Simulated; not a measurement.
# BGeNH (doublet): correlated methods under varied settings

What do other methods and options give for BGeNH (doublet) at this geometry, and how long do they take?

Program: an electronic-structure code, Gaussian basis. Level of theory: the settings change from run to run. These are calculated values, not measurements.

19 further runs of the same task are left out: 9 that didn't finish, 10 set aside as unsound or not needed. Runs told in other sessions of the task aren't counted.

### Step 1. What is computed

The geometry is a PBE0/def2-TZVP stationary point (not a proven minimum). No spin-orbit coupling is included. The filled d shell of Ge may be among the frozen orbitals whatever the setting's name suggests.

4 atoms, charge 0, spin multiplicity 2.

Atoms are counted from 1 here; the program's logs count them from 0.

Bond lengths: B1–N3 1.257 Å, Ge2–N3 1.831 Å, Ge2–H4 1.604 Å. Angles: N3–Ge2–H4 94.6°, B1–N3–Ge2 170.7°.

### Step 2. CISD/6-31G*

The input, in.yaml:

```yaml
crystal:
  periodic: [false, false, false]
  atoms:
    - {symbol: B, position_ang: [0.000000, -0.017155, -2.482526]}
    - {symbol: Ge, position_ang: [0.000000, -0.037363, 0.595113]}
    - {symbol: N, position_ang: [0.000000, 0.095641, -1.230569]}
    - {symbol: H, position_ang: [0.000000, 1.547619, 0.839131]}
basis:
  gaussian: {orbitals: "6-31G*"}
magnetization: {spin_polarized: false, initial_magnetization: 1}
correlation: {active_space: {ras: {orbitals: [6, 1, 44], electrons: 13, max_holes: 2, max_particles: 2}, fixed_orbitals: true}}
```

Command:

```bash
$ dft run in.yaml --threads 1 --pin off --events-out ev --progress --plain --max-ram 2393MiB
```

Log:

```text
Functional definition: HF
  name "HF"
  cite "Fock, Z. Phys. 61, 126 (1930) doi:10.1007/BF01340294"
  parent pbe
  exchange = exact_x
  correlation = 0
621 factors; integrals over basis functions are off by at most 5.4e-4 eV
mean field evaluation 1: about -58626.7820 eV, gradient 3.8e1 eV
mean field evaluation 2: about -58626.8083 eV, gradient 3.8e1 eV
mean field evaluation 4: about -58631.8342 eV, gradient 6.2e0 eV
mean field evaluation 8: about -58632.7934 eV, gradient 1.2e0 eV
mean field evaluation 16: about -58626.6731 eV, gradient 2.7e1 eV
mean field evaluation 32: about -58630.2123 eV, gradient 1.9e-4 eV
mean field evaluation 64: about -58630.2299 eV, gradient 1.6e0 eV
mean field evaluation 96: about -58627.8020 eV, gradient 3.1e0 eV
mean field -58632.81219895 eV, -2154.7161055638 hartree, gradient 4.6e-6 eV, S^2 0.750000; 11 other end points of the search recorded, 0 dependent functions left out
reference -58632.81219895 eV, -2154.7161055638 hartree; 23, 22 occupied and 44, 45 virtual orbitals, 621 factors
state -58640.39571883 eV, -2154.9947947792 hartree
Total energy: -58640.39571883 eV, -2154.9947947792 hartree
```

Run time: 12 s. Hardware: 1 thread of Arm Neoverse V1, shared host.

From the report: 97,234 determinants.

### Step 3. HF (UHF)/cc-pVDZ

The input, in.yaml:

```yaml
crystal:
  periodic: [false, false, false]
  atoms:
    - {symbol: B, position_ang: [0.000000, -0.017155, -2.482526]}
    - {symbol: Ge, position_ang: [0.000000, -0.037363, 0.595113]}
    - {symbol: N, position_ang: [0.000000, 0.095641, -1.230569]}
    - {symbol: H, position_ang: [0.000000, 1.547619, 0.839131]}
basis:
  gaussian: {orbitals: cc-pVDZ}
magnetization: {spin_polarized: true, initial_magnetization: 1}
hamiltonian: {xc: hf}
output: {forces: true, orbitals: {seedname: orbitals}}
```

Same command.

Log, cut to the lines that bear on the results:

```text
Functional definition: HF
  name "HF"
  cite "Fock, Z. Phys. 61, 126 (1930) doi:10.1007/BF01340294"
  parent pbe
[...]
640 factors; integrals over basis functions are off by at most 1.2e-3 eV
[...]
mean field -58640.09994048 eV, -2154.9839251251 hartree, gradient 7.0e-8 eV, S^2 0.847869; 4 other end points of the search recorded, 0 dependent functions left out
[...]
reference -58640.09994048 eV, -2154.9839251251 hartree; 23, 22 occupied and 37, 38 virtual orbitals, 640 factors
WARN: the results are in doubt because the forces break the atoms' symmetry
Total energy: -58640.09994048 eV, -2154.9839251251 hartree
Atom 0 at     0.000000    -0.017155    -2.482526 Å, force    -0.006055     0.069524     0.537133 eV/Å
Atom 1 at     0.000000    -0.037363     0.595113 Å, force    -0.003278     0.277737     0.137747 eV/Å
Atom 2 at     0.000000     0.095641    -1.230569 Å, force     0.010104    -0.157519    -0.748032 eV/Å
Atom 3 at     0.000000     1.547619     0.839131 Å, force    -0.000771    -0.189743     0.073151 eV/Å
Dipole moment:     0.000993    -0.046396    -0.115628 e Å
In doubt: the forces break the atoms' symmetry
```

Wall time 7 s (1 thread of Arm Neoverse V1, shared host).

From the report: ⟨S²⟩ of the determinant 0.848 (pure doublet: 0.75). Mind the lines of doubt at the end of the log.

### Step 4. CCSD/def2-SVP

in.yaml: that of step 3 with these lines changed.

```diff
@@ -8,5 +8,5 @@
 basis:
-  gaussian: {orbitals: cc-pVDZ}
+  gaussian: {orbitals: def2-SVP, fitting: {mean_field: def2-universal-jkfit}}
 magnetization: {spin_polarized: true, initial_magnetization: 1}
-hamiltonian: {xc: hf}
-output: {forces: true, orbitals: {seedname: orbitals}}
+hamiltonian: {xc: {name: r2SCAN}}
+correlation: {method: ccsd, electrons: outside_noble_gas}
```

Launched as before.

Log, cut to the lines that bear on the results:

```text
Functional definition: r2SCAN
  name "r2SCAN"
  cite "Furness, Kaplan, Ning, Perdew & Sun, J. Phys. Chem. Lett. 11, 8208 (2020) doi:10.1021/acs.jpclett.0c02405"
  cite "Furness, Kaplan, Ning, Perdew & Sun, J. Phys. Chem. Lett. 11, 9248 (2020) doi:10.1021/acs.jpclett.0c03077"
  parent r2scan
[...]
436 factors; integrals over basis functions are off by at most 4.2e-1 eV
[...]
mean field -58687.77137082 eV, -2156.7358178773 hartree, gradient 2.1e-6 eV, S^2 0.775509; 3 other end points of the search recorded, 0 dependent functions left out
16 core orbitals not correlated: weight in the atoms' cores, before any rotation towards them, 0.998 or more for the frozen orbitals, at most 0.001 for the correlated occupied ones
reference -58631.23164920 eV, -2154.6580214319 hartree; 7, 6 occupied and 42, 43 virtual orbitals, 436 factors
second order -8.40695910 eV of doubles, -0.36624041 eV of singles
cycle   1  -8.45600308 eV  change    3.1e-1 eV  update   1.1e-1
[...]
cycle  14  -8.94286020 eV  change    3.8e-6 eV  update   1.0e-5
Total energy: -58640.17450940 eV, -2154.9866654827 hartree
```

It took 13 s on 1 thread of Arm Neoverse V1, shared host.

From the report: ⟨S²⟩ of the determinant 0.776 (pure doublet: 0.75); correlation -8.9429 eV; T1 0.022; largest double amplitude 0.07. The orbitals are Kohn-Sham ones, so correlation energy and T1 don't compare with those on Hartree-Fock orbitals.

### Step 5. BCCD(T) on ROHF/cc-pVDZ

The input, in.yaml:

```yaml
crystal:
  periodic: [false, false, false]
  atoms:
    - {symbol: B, position_ang: [0.000000, -0.017155, -2.482526]}
    - {symbol: Ge, position_ang: [0.000000, -0.037363, 0.595113]}
    - {symbol: N, position_ang: [0.000000, 0.095641, -1.230569]}
    - {symbol: H, position_ang: [0.000000, 1.547619, 0.839131]}
basis:
  gaussian: {orbitals: cc-pVDZ}
magnetization: {spin_polarized: false, initial_magnetization: 1}
correlation: {method: bccd_t, electrons: outside_noble_gas, diis_vectors: 4}
accuracy: high
```

Same command.

Log, cut to the lines that bear on the results:

```text
Functional definition: HF
  name "HF"
  cite "Fock, Z. Phys. 61, 126 (1930) doi:10.1007/BF01340294"
  parent pbe
[...]
1255 factors; integrals over basis functions are off by at most 4.4e-9 eV
[...]
mean field -58639.97709989 eV, -2154.9794108168 hartree, gradient 1.8e-8 eV, S^2 0.750000; 12 other end points of the search recorded, 0 dependent functions left out
[...]
determinant -58639.97709989 eV, -2154.9794108168 hartree, with singles and doubles -58648.58168976 eV, -2155.2956236623 hartree
determinant -58638.24101938 eV, -2154.9156110348 hartree, with singles and doubles -58646.72901928 eV, -2155.2275392780 hartree
determinant -58638.22165027 eV, -2154.9148992331 hartree, with singles and doubles -58646.72102717 eV, -2155.2272455731 hartree
determinant -58637.49009808 eV, -2154.8880151862 hartree, with singles and doubles -58645.62324826 eV, -2155.1869029424 hartree
determinant -58635.02446475 eV, -2154.7974048326 hartree, with singles and doubles -58645.38776536 eV, -2155.1782491053 hartree
16 core orbitals not correlated: weight in the atoms' cores, before any rotation towards them, 0.999 or more for the frozen orbitals, at most 0.001 for the correlated occupied ones
reference -58639.97709989 eV, -2154.9794108168 hartree; 7, 6 occupied and 37, 38 virtual orbitals, 1255 factors
second order -7.92365684 eV of doubles, -0.02983668 eV of singles
cycle   1  -8.56785356 eV  change    3.7e-2 eV  update   1.8e-2
[...]
cycle  30  -8.57700287 eV  change    1.4e-9 eV  update   1.6e-9
perturbative correction -0.39344600 eV, -0.0144588737 hartree
Total energy: -58648.94754875 eV, -2155.3090687321 hartree
```

It took 29 s on 1 thread of Arm Neoverse V1, shared host; peak memory 0.28 GiB.

From the report: correlation -8.9704 eV; largest double amplitude 0.07.

### Step 6. CISD/def2-SVPD

in.yaml: that of step 5 with these lines changed.

```diff
@@ -8,5 +8,6 @@
 basis:
-  gaussian: {orbitals: cc-pVDZ}
+  gaussian: {orbitals: def2-SVPD, fitting: {mean_field: def2-universal-jkfit}}
 magnetization: {spin_polarized: false, initial_magnetization: 1}
-correlation: {method: bccd_t, electrons: outside_noble_gas, diis_vectors: 4}
+correlation: {active_space: {ras: {orbitals: [6, 1, 63], electrons: 13, max_holes: 2, max_particles: 2}, fixed_orbitals: true}}
 accuracy: high
+scf: {lower_state_search: off}
```

Same command.

Log:

```text
Functional definition: HF
  name "HF"
  cite "Fock, Z. Phys. 61, 126 (1930) doi:10.1007/BF01340294"
  parent pbe
  exchange = exact_x
  correlation = 0
these checks for a lower state are left out or cut short: stability, starts, cluster_reference, orbital_swaps, neighbouring_geometries, increment
436 factors; integrals over basis functions are off by at most 4.2e-1 eV
mean field evaluation 1: about -58624.9537 eV, gradient 4.0e1 eV
mean field evaluation 2: about -58624.2157 eV, gradient 4.7e1 eV
mean field evaluation 4: about -58631.6223 eV, gradient 5.4e0 eV
mean field evaluation 8: about -58632.0001 eV, gradient 4.2e-1 eV
mean field -58632.00338521 eV, -2154.6863822070 hartree, gradient 1.6e-8 eV, S^2 0.750000; 0 other end points of the search recorded, 0 dependent functions left out
reference -58632.00338521 eV, -2154.6863822070 hartree; 23, 22 occupied and 63, 64 virtual orbitals, 436 factors
state -58640.01152107 eV, -2154.9806757718 hartree
Total energy: -58640.01152107 eV, -2154.9806757718 hartree
Checks for a lower state left out: stability, starts, cluster_reference, orbital_swaps, neighbouring_geometries, increment
```

Wall time 19 s (1 thread of Arm Neoverse V1, shared host); peak memory 0.27 GiB.

From the report: 194,340 determinants.

### Step 7. CCSD/cc-pVDZ

The input, in.yaml:

```yaml
crystal:
  periodic: [false, false, false]
  atoms:
    - {symbol: B, position_ang: [0.000000, -0.017155, -2.482526]}
    - {symbol: Ge, position_ang: [0.000000, -0.037363, 0.595113]}
    - {symbol: N, position_ang: [0.000000, 0.095641, -1.230569]}
    - {symbol: H, position_ang: [0.000000, 1.547619, 0.839131]}
basis:
  gaussian: {orbitals: cc-pVDZ}
magnetization: {spin_polarized: true, initial_magnetization: 1}
hamiltonian: {xc: {name: B3LYP}}
correlation: {method: ccsd, electrons: valence}
accuracy: high
scf: {lower_state_search: off}
output: {forces: true}
```

Launched as before.

Log, cut to the lines that bear on the results:

```text
Functional definition: B3LYP
  name "B3LYP"
  cite "Stephens, Devlin, Chabalowski & Frisch, J. Phys. Chem. 98, 11623 (1994) doi:10.1021/j100096a001"
  cite "Becke, Phys. Rev. A 38, 3098 (1988) doi:10.1103/PhysRevA.38.3098"
  cite "Lee, Yang & Parr, Phys. Rev. B 37, 785 (1988) doi:10.1103/PhysRevB.37.785"
  cite "Vosko, Wilk & Nusair, Can. J. Phys. 58, 1200 (1980) doi:10.1139/p80-159"
[...]
1255 factors; integrals over basis functions are off by at most 4.4e-9 eV
[...]
mean field -58698.59308437 eV, -2157.1335085153 hartree, gradient 7.9e-8 eV, S^2 0.760940; 0 other end points of the search recorded, 0 dependent functions left out
11 core orbitals not correlated: weight in the atoms' cores, before any rotation towards them, 1.000 or more for the frozen orbitals, at most 0.000 for the correlated occupied ones
reference -58639.36532699 eV, -2154.9569285774 hartree; 12, 11 occupied and 37, 38 virtual orbitals, 1255 factors
second order -9.05349701 eV of doubles, -0.50933510 eV of singles
cycle   1  -9.09118322 eV  change    4.6e-1 eV  update   1.1e-1
[...]
cycle  28  -9.60563623 eV  change    1.1e-9 eV  update   1.3e-9
[...]
Total energy: -58648.97096322 eV, -2155.3099291981 hartree
Atom 0 at     0.000000    -0.017155    -2.482526 Å, force     0.000000    -0.085858    -1.123882 eV/Å
Atom 1 at     0.000000    -0.037363     0.595113 Å, force    -0.000000     0.067962     0.610465 eV/Å
Atom 2 at     0.000000     0.095641    -1.230569 Å, force     0.000000     0.090749     0.489168 eV/Å
Atom 3 at     0.000000     1.547619     0.839131 Å, force     0.000000    -0.072853     0.024248 eV/Å
Dipole moment:     0.000000    -0.044948    -0.012079 e Å
Checks for a lower state left out: starts, cluster_reference, orbital_swaps, neighbouring_geometries, increment
```

Run time: 63 s. Hardware: 1 thread of Arm Neoverse V1, shared host; peak memory 0.41 GiB.

From the report: ⟨S²⟩ of the determinant 0.761 (pure doublet: 0.75); correlation -9.6056 eV; T1 0.016; largest double amplitude 0.07. The orbitals are Kohn-Sham ones, so correlation energy and T1 don't compare with those on Hartree-Fock orbitals.

### Step 8. All runs side by side

Where basis and cores are those of an earlier UCCSDT(Q)/cc-pVDZ run (-58649.0118 eV), and the records show the same count of frozen orbitals and kind of state, the miss against it is given; a blank cell means that this couldn't be shown. † marks a result that the program doubts.

```csv
level,correlated,functions,energy (eV),from UCCSDT(Q) (meV),time
CISD/6-31G*,outside noble gas,67,-58640.3957,,12 s
HF (UHF)/cc-pVDZ †,,60,-58640.0999,8911.9,7 s
CCSD/def2-SVP (on r2SCAN orbitals),outside noble gas,65,-58640.1745,,13 s
BCCD(T) on ROHF/cc-pVDZ,outside noble gas,60,-58648.9475,64.3,29 s
CISD/def2-SVPD,outside noble gas,86,-58640.0115,,19 s
CCSD/cc-pVDZ (on B3LYP orbitals),valence,60,-58648.9710,,63 s
```

### Step 9. What came out

| quantity | value |
| --- | --- |
| runs | 6 |
| quickest | HF (UHF)/cc-pVDZ †, 7 s |
| slowest | CCSD/cc-pVDZ (on B3LYP orbitals), 63 s |

Total energies in different bases, with other cores or another treatment of relativity can't be set against each other. «valence» and «outside noble gas» are the program's key words; the logs give how many orbitals each freezes, and for Ga to Kr the 3d shell needn't follow the word's plain sense. CCSD/cc-pVDZ (on B3LYP orbitals) took 9 times as long as HF (UHF)/cc-pVDZ †; the jobs differ in more than the method. Hartree-Fock, CASSCF and CASCI lack dynamic correlation by design.
